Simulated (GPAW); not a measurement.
Crystal: HfB.

```
Hf B
1.0
     0.00000    2.31000    2.31000
     2.31000    0.00000    2.31000
     2.31000    2.31000    0.00000
Hf B
1 1
Direct
  0.50000 0.50000 0.50000
  0.00000 0.00000 0.00000
```

Base run:

| Property | Result |
| --- | --- |
| Program | GPAW 26.7.0 |
| Functional | PBE |
| Potentials or basis | GPAW PAW data sets (gpaw-data 1.2.1) |
| Cutoff | 600 eV |
| Basis | pw |
| k mesh | 8 × 8 × 8 |
| Occupations | fermi-dirac, width 0.05 eV |
| Spin | no spin polarisation |
| Hubbard terms | Hf d U = 5 eV |

Its results: pressure 51.5 GPa.

The run is repeated on the same cell with these changes: potentials or basis from GPAW PAW data sets (gpaw-data 1.2.1) to PAW data sets generated in the run's folder for this functional; cutoff from 600 eV to 800 eV; hubbard terms from Hf d U = 5 eV to none. What comes out?

Pressure 32.2 GPa.

Caveats: the pressure on the cell as given is tens of GPa; the cutoff is short for stress and forces, so pressures can be off by a GPa or more (some runs); U without spin polarisation on a metal has little footing (some runs); the U is typed as a test and isn't derived for this compound (some runs).

Wall times with 2 atoms in the input: PBE+U single point, 9.9 s on one thread of Arm Neoverse V1; PBE band structure, 30 s on one thread of Arm Neoverse V2. Each time covers all that its run computed. The hosts were shared with other jobs, which can slow a run.
